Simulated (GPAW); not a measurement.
# TaTiCN (R3m) in GPAW: band structure with PBEsol

Aim: the band structure of TaTiCN with PBEsol.

All numbers are computed with GPAW 26.7.0; they aren't measurements. Logs are shortened: lines on timing, memory, paths and dates and some standing lists are left out, and cuts for length are marked. The log counts tension as positive stress, the text compression.

## 1. Starting point

The structure is trigonal, space group R3m (No. 160). Conventional cell: a = 3.093 Å, b = 3.093 Å, c = 15.254 Å, α = 90.00°, β = 90.00°, γ = 120.00°. Ta (site symmetry 3m) has 3 C at 2.18 Å and 3 N at 2.23 Å as nearest neighbours. Around Ti (site symmetry 3m) lie 3 C at 2.14 Å and 3 N at 2.23 Å. Around N (site symmetry 3m) lie 3 Ti at 2.23 Å and 3 Ta at 2.23 Å. Around C (site symmetry 3m) lie 3 Ti at 2.14 Å and 3 Ta at 2.18 Å.

The cell comes from a database or a generator and needn't be the stable form of this composition.

## 2. Band structure, PBEsol

The input, run.py:

```python
from ase import Atoms
from ase.dft.bandgap import bandgap
from ase.io import write
from ase.units import GPa
from gpaw import GPAW, PW, setup_paths

setup_paths.insert(0, '.')

atoms = Atoms(['Ta', 'Ti', 'N', 'C'],
              cell=[[1.5465851296, 0.8929213409, 5.0847664385],
                    [-1.5465851296, 0.8929213409, 5.0847664385],
                    [0.0, -1.7858426818, 5.0847664385]],
              scaled_positions=[[0.746941, 0.746941, 0.746941],
                                [0.254392, 0.254392, 0.254392],
                                [0.50071, 0.50071, 0.50071],
                                [0.997956, 0.997956, 0.997956]],
              pbc=True)

calc = GPAW(mode=PW(800),
            xc='PBEsol',
            kpts={'size': (7, 7, 7), 'gamma': True},
            occupations={'name': 'fermi-dirac', 'width': 0.05},
            nbands=33,
            convergence={'density': 1e-05, 'energy': 1e-05},
            maxiter=150,
            txt='gpaw.txt')
atoms.calc = calc
energy = atoms.get_potential_energy()
forces = atoms.get_forces()
stress = atoms.get_stress()
calc.write('gs.gpw')
write('result.traj', atoms)
print(f'Energy: {energy:.6f} eV')
print('Forces (eV/A):')
print(forces.round(4))
print('Stress (GPa):', (stress / GPa).round(3))
print('Fermi level:', round(calc.get_fermi_level(), 4), 'eV')
print(f'Gap: {bandgap(calc)[0]:.4f} eV, direct: {bandgap(calc, direct=True)[0]:.4f} eV')

path = atoms.cell.bandpath('GLB1,BZGX,QFP1Z,LP', npoints=80, eps=1e-4)
bs_calc = calc.fixed_density(kpts=path, symmetry='off', nbands=47,
                             convergence={'bands': 'CBM+6.0', 'eigenstates': 1e-6}, txt='bands.txt')
bs = bs_calc.band_structure()
bs.write('bs.json')
print(f'Gap on the path: {bandgap(bs_calc)[0]:.4f} eV')
```

Potentials or basis: PAW data sets generated in the run's folder for this functional, pw.

Launch:

```console
> gpaw-setup -f PBEsol C N Ta Ti
> OMP_NUM_THREADS=1 python run.py
```

gpaw.txt:

```text
__  _  _
 | _ |_)|_||  |
 |__||  | ||/\| - 26.7.0

Input parameters:
  mode=PW(ecut=800.0),
  convergence={'density': 1e-05, 'energy': 1e-05},
  kpts=MonkhorstPack(size=(7, 7, 7), gamma=True),
  maxiter=150,
  nbands=33,
  occupations=Occupations(name='fermi-dirac', width=0.05),
  xc=XC(name='PBEsol')

Diagonalizing LCAO Hamiltonian
Converting LCAO to pw mode

       C

       Ta

       N

       Ti

Atoms  # Å, Bohr magnetons
|   | symbol |         x |         y |         z |    initial magnetic moments |
|---|--------|-----------|-----------|-----------|-----------------------------|
| 0 |     Ta |  0.000000 | -0.000000 | 11.394062 | ( 0.0000,  0.0000,  0.0000) |
| 1 |     Ti |  0.000000 |  0.000000 |  3.880572 | ( 0.0000,  0.0000,  0.0000) |
| 2 |      N |  0.000000 | -0.000000 |  7.637980 | ( 0.0000,  0.0000,  0.0000) |
| 3 |      C | -0.000000 |  0.000000 | 15.223120 | ( 0.0000,  0.0000,  0.0000) |

Unit cell  # Å
| periodic |         x |         y |        z |  lengths |    angles |
|----------|-----------|-----------|----------|----------|-----------|
|      yes |  1.546585 |  0.892921 | 5.084766 | 5.389256 | 33.353953 |
|      yes | -1.546585 |  0.892921 | 5.084766 | 5.389256 | 33.353953 |
|      yes |  0.000000 | -1.785843 | 5.084766 | 5.389256 | 33.353953 |

Number of symmetries: 6
Symmetry operations  # r_c * U_cc + t_c -> r_c
|   | kind |            matrix            |
|---|------|------------------------------|
| 0 |  E   |  1, 0, 0,  0, 1, 0,  0, 0, 1 |
| 1 |  σ   |  1, 0, 0,  0, 0, 1,  0, 1, 0 |
| 2 |  σ   |  0, 1, 0,  1, 0, 0,  0, 0, 1 |
| 3 |  C3  |  0, 1, 0,  0, 0, 1,  1, 0, 0 |
| 4 |  C3  |  0, 0, 1,  1, 0, 0,  0, 1, 0 |
| 5 |  σ   |  0, 0, 1,  0, 1, 0,  1, 0, 0 |

BZ-sampling:
  Number of BZ points: 343
  Number of IBZ points: 44

  Monkhorst-Pack size: [7, 7, 7]
  Monkhorst-Pack shift: [0, 0, 0]

K-points  # in reciprocal-cell coordinates
|     |                                coordinates |     weight |
|-----|--------------------------------------------|------------|
|   0 | (  0.00000000,   0.00000000,   0.00000000) | 0.00291545 |
|   1 | (  0.14285714,   0.00000000,  -0.14285714) | 0.01749271 |
|   2 | (  0.14285714,   0.00000000,   0.00000000) | 0.01749271 |
|   3 | (  0.14285714,   0.14285714,  -0.14285714) | 0.01749271 |
|   4 | (  0.14285714,   0.14285714,   0.00000000) | 0.01749271 |
|   5 | (  0.14285714,   0.14285714,   0.14285714) | 0.00583090 |
|   6 | (  0.28571429,  -0.14285714,  -0.14285714) | 0.01749271 |
|   7 | (  0.28571429,   0.00000000,  -0.28571429) | 0.01749271 |
|   8 | (  0.28571429,   0.00000000,  -0.14285714) | 0.03498542 |
|   9 | (  0.28571429,   0.00000000,   0.00000000) | 0.01749271 |
| ... |                                            |            |
|  43 | (  0.42857143,   0.42857143,   0.42857143) | 0.00583090 |

Plane wave coefficients: 2185
Cutoff: 800.0 eV

Spin-components: 1 (collinear spins)
Bands:           33
Projectors:      22
Spin-degeneracy: 2
Datatype:        complex128

Parallelization:
  kpt:    1
  domain: 1
  band:   1

Density:
  Valence electrons: 34.0
  Components: 1
  Grid points: [36 36 36]
  Charge: 0.0  # |e|

Potential:
  Grid points: [36 36 36]

species:
  Ta:
    name:    Tantalum
    Z:       73.0
    valence: 13
    core:    60
    charge:  0.0  # [|e|]
    compensation charges:
      type: gauss
      rc: 0.42  # [Å]
      lmax: 2
    cutoffs:
      filter: 2.36  # [Å]
      core: 3.45  # [Å]
    projectors
    | kind |    occ | energy [eV] | rcut [Å] |
    |------|--------|-------------|----------|
    |   5s |  2.000 |     -72.818 |    1.365 |
    |   6s |  2.000 |      -5.457 |    1.365 |
    |   5p |  6.000 |     -39.444 |    1.349 |
    |   6p |  0.000 |      -1.369 |    1.349 |
    |   5d |  3.000 |      -3.632 |    1.307 |
    |    d |        |      23.579 |    1.307 |

    Using partial waves for Ta as LCAO basis

  Ti:
    name:    Titanium
    Z:       22.0
    valence: 12
    core:    10
    charge:  0.0  # [|e|]
    compensation charges:
      type: gauss
      rc: 0.38  # [Å]
      lmax: 2
    cutoffs:
      filter: 2.23  # [Å]
      core: 1.02  # [Å]
    projectors
    | kind |    occ | energy [eV] | rcut [Å] |
    |------|--------|-------------|----------|
    |   3s |  2.000 |     -62.441 |    1.270 |
    |   4s |  2.000 |      -4.477 |    1.270 |
    |   3p |  6.000 |     -38.776 |    1.058 |
    |   4p |  0.000 |      -1.449 |    1.058 |
    |   3d |  2.000 |      -4.275 |    1.058 |
    |    d |        |      22.937 |    1.058 |

    Using partial waves for Ti as LCAO basis

  N:
    name:    Nitrogen
    Z:       7.0
    valence: 5
    core:    2
    charge:  0.0  # [|e|]
    compensation charges:
      type: gauss
      rc: 0.18  # [Å]
      lmax: 2
    cutoffs:
      filter: 1.11  # [Å]
      core: 0.96  # [Å]
    projectors
    | kind |    occ | energy [eV] | rcut [Å] |
    |------|--------|-------------|----------|
    |   2s |  2.000 |     -18.455 |    0.603 |
    |   2p |  3.000 |      -7.035 |    0.529 |
    |    s |        |       8.756 |    0.603 |
    |    p |        |      20.177 |    0.529 |
    |    d |        |       0.000 |    0.577 |

    Using partial waves for N as LCAO basis

  C:
    name:    Carbon
    Z:       6.0
    valence: 4
    core:    2
    charge:  0.0  # [|e|]
    compensation charges:
      type: gauss
      rc: 0.20  # [Å]
      lmax: 2
    cutoffs:
      filter: 1.14  # [Å]
      core: 1.14  # [Å]
    projectors
    | kind |    occ | energy [eV] | rcut [Å] |
    |------|--------|-------------|----------|
    |   2s |  2.000 |     -13.648 |    0.635 |
    |   2p |  2.000 |      -5.232 |    0.635 |
    |    s |        |      13.563 |    0.635 |
    |    p |        |      21.979 |    0.635 |
    |    d |        |       0.000 |    0.635 |

    Using partial waves for C as LCAO basis

Reference energy: -449742.820012  # eV

eigensolver:
  PPCG
  Converge bands: occupied
  niter=2

density mixing:
  MSR1-Mixer
  Pratt-step length: 0.05
  Maximum mixing coefficient: 0.75
  Old densities: 10
  SVD Regularization: 0.005
  Good broyden scale: 1.0
  Trust region scale: 1.0
  Backstep threshold: 4.0
  History deletion threshold: 6.0
  Fourier metric: weight=20.0, sigma=0.015

occupation numbers:
  Fermi-Dirac:
    width: 0.0500  # eV

poisson solver:
  ecut: 6400.0  # eV

xc functional:
  name: PBEsol with 2 nearest neighbor stencil

convergence criteria:
- Maximum integral of absolute [dens]ity change: 1e-05 electrons / valence electron
- Maximum [total energy] change in last 3 cyles: 1e-05 eV / valence electron
- Maximum integral of absolute [eigenst]ate change: 4e-08 eV^2 / valence electron
maximum number of iterations: 150

SCF iterations
|iter     | |      energy | eigst |  dens |
|---------|-|-------------|-------|-------|
|iter:   1| |  -45.208669 | +0.21 |       |
|iter:   2| |  -43.834898 | -2.09 | -0.86 |
|iter:   3| |  -40.906394 | -1.01 | -0.93 |
|iter:   4| |  -40.898057 | -2.79 | -1.65 |
|iter:   5| |  -40.965531 | -2.93 | -1.85 |
|iter:   6| |  -40.907747 | -3.31 | -1.80 |
|iter:   7| |  -40.907602 | -4.93 | -2.93 |
|iter:   8| |  -40.907640c| -5.45 | -3.34 |
|iter:   9| |  -40.907617c| -6.01 | -3.58 |
|iter:  10| |  -40.907618c| -7.13 | -4.04 |
|iter:  11| |  -40.907619c| -7.63c| -4.77 |
|iter:  12| |  -40.907619c| -8.30c| -5.17c|

Converged in 12 steps
Energy contributions relative to reference atoms: (reference = -449742.820012)

Energy contributions:
  Kinetic:          29.058442
  Coulomb:         -32.350264
  Zero:             -0.017689
  External:          0.000000
  Xc:              -37.592033
  Entropy:          -0.012150
  Spinorbit:         0.000000
  ----------------------------
  Free energy:     -40.913693
  Extrapolated:    -40.907619

dipole moment: (0.000000, -0.000000, 35.898125)  # |e|*Ang

Fermi level: 12.733
Eigenvalues  # (at kpt = [0.000, 0.000, 0.000])
| band index |      eig [eV] | occ [0-2] |
|------------|---------------|-----------|
|          0 |       -55.890 |     2.000 |
|        ... |               |           |
|         11 |         7.392 |     2.000 |
|         12 |         7.392 |     2.000 |
|         13 |        11.275 |     2.000 |
|         14 |        11.454 |     2.000 |
|         15 |        11.454 |     2.000 |
|         16 |        11.926 |     2.000 |
[... 8 lines left out ...]
|         25 |        19.523 |     0.000 |
|         26 |        20.550 |     0.000 |
|        ... |               |           |
|         32 |        33.326 |     0.000 |

No gap
No difference between direct/indirect transitions

Forces  # eV/Ang
|        x |       y |        z |
|----------|---------|----------|
|  0.00000 | 0.00000 |  0.04913 |  # Ta   0
|  0.00000 | 0.00000 | -0.02236 |  # Ti   1
| -0.00000 | 0.00000 | -0.08487 |  # N    2
|  0.00000 | 0.00000 |  0.05772 |  # C    3

Stress tensor  # eV/Ang^3
|        x |        y |        z |
|----------|----------|----------|
| 0.053615 | 0.000000 | 0.000000 |
| 0.000000 | 0.053615 | 0.000000 |
| 0.000000 | 0.000000 | 0.051269 |

# Writing to gs.gpw (mode='')
```

Run time: 12 min. Hardware: 1 thread of Intel Xeon at 2.50GHz (Skylake/Cascade Lake), shared host; peak memory 0.59 GiB.

Results:

```
Free energy             : -40.9137 eV
Pressure                : -8.5 GPa
Largest force           : 0.085 eV/Å
Band gap along the path : none (metal or under the smearing width)
```

Forces in eV/Å, atoms in the order of the input:
```
Ta   0.000  0.000  0.049
Ti   0.000  0.000 -0.022
N    0.000  0.000 -0.085
C    0.000  0.000  0.058
```

Stress tensor (GPa, compression positive):
```
-8.59  0.00  0.00
 0.00 -8.59  0.00
 0.00  0.00 -8.21
```

Levels at the corners of the path, in eV from the Fermi level:
```tsv
point	band 14	band 15	band 16	band 17	band 18	band 19	band 20	band 21
Γ	-1.46	-1.28	-1.28	-0.81	-0.81	-0.80	0.72	0.72
L	-4.75	-4.27	-3.51	-1.08	0.34	2.03	2.43	3.49
B1	-5.10	-4.48	-3.91	0.37	0.52	1.74	2.51	2.71
B	-5.10	-4.48	-3.91	0.37	0.52	1.74	2.51	2.71
Z	-4.59	-3.47	-3.47	0.23	0.23	0.51	0.91	0.91
Γ	-1.46	-1.28	-1.28	-0.81	-0.81	-0.80	0.72	0.72
X	-5.15	-4.51	-3.93	0.31	1.10	1.39	2.37	2.78
Q	-5.15	-4.51	-3.93	0.31	1.10	1.39	2.37	2.78
F	-4.66	-3.62	-2.48	-2.34	1.89	2.02	2.13	2.68
P1	-4.75	-3.74	-2.53	-2.32	1.79	1.90	2.30	2.53
Z	-4.59	-3.47	-3.47	0.23	0.23	0.51	0.91	0.91
L	-4.75	-4.27	-3.51	-1.08	0.34	2.03	2.43	3.49
P	-4.75	-3.74	-2.53	-2.32	1.79	1.90	2.30	2.53
```

Caveat: spin-orbit coupling is left out, which moves the levels of the heavy elements; the program warned that so skewed a cell can give wrong results.

## 3. The reference run

An earlier run on the cell as given: functional PBEsol; potentials or basis PAW data sets generated in the run's folder for this functional; cutoff 800 eV; basis pw; k mesh 10 × 10 × 10; occupations fermi-dirac, width 0.05 eV; no spin polarisation.

* Pressure: -8.5 GPa
* Largest force: 0.139 eV/Å
* Band gap on the k mesh: none (metal or under the smearing width)
